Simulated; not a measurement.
Wanted: the native input for a run.

```yaml
Task: single point
Functional: PBEsol
Potentials_or_basis: built-in PAW
Cutoff: "420 eV (not typed: the program's choice for these potentials)"
k_mesh: 10 × 10 × 10
Occupations: fermi-dirac, width 0.05 eV
Spin: collinear spin, ferromagnetic start
Starting_moments: "[0.6, 1.0] μB"
Fixed_moment: 1.6 μB
```

Crystal: NiRh.

```
Rh Ni
1.0
     1.31413    0.75871    4.11171
    -1.31413    0.75871    4.11171
     0.00000   -1.51742    4.11171
Rh Ni
1 1
Direct
  0.50000 0.50000 0.50000
  0.00000 0.00000 0.00000
```

The cell comes from a database or a generator and needn't be the stable form of this composition.

The input as run:

input.yaml

```yaml
crystal:
  lattice:
    - [1.31412834, 0.7587123509, 4.1117064147]
    - [-1.31412834, 0.7587123509, 4.1117064147]
    - [0.0, -1.5174247017, 4.1117064147]
  atoms:
    - { symbol: Rh, position: [0.5, 0.5, 0.5], spin: 0.6 }
    - { symbol: Ni, position: [0.0, 0.0, 0.0], spin: 1.0 }
hamiltonian:
  xc: pbesol
  pseudopotentials: { kind: paw }
magnetization:
  spin_polarized: true
  initial_magnetization: 1.6
  spin_locking: { lock_magnetization: hard }
kpoints:
  mp_grid: { grid: [10, 10, 10] }
scf:
  occupations: { method: fermi_dirac, width: 0.05 }
  lower_state_search: "off"
output:
  forces: true
  stress: true
  eigenvalues: true
```

Potentials or basis: built-in PAW.

Launch:

```bash
$ dft run input.yaml --threads 2 --pin off --max-ram 5632MiB --backend cpu --events-out ev --progress --plain --runs-dir out
```

It gave:

| Quantity | Value |
| --- | --- |
| Pressure | -0.1 GPa |
| Net moment | 1.60 μB per cell |
| Absolute moment | 1.68 μB per cell |
| Site moments | Rh +0.66; Ni +0.96 μB |

Caveat: the total moment is fixed, so each spin has its own Fermi level; the PAW data sets come from PBE, with cores solved anew for the run's functional, which leaves a small shift of forces and pressure; the thresholds are loose for stress.

It took 5.8 s on 2 threads of Arm Neoverse V2, with other jobs on the host, peak memory 0.38 GiB.
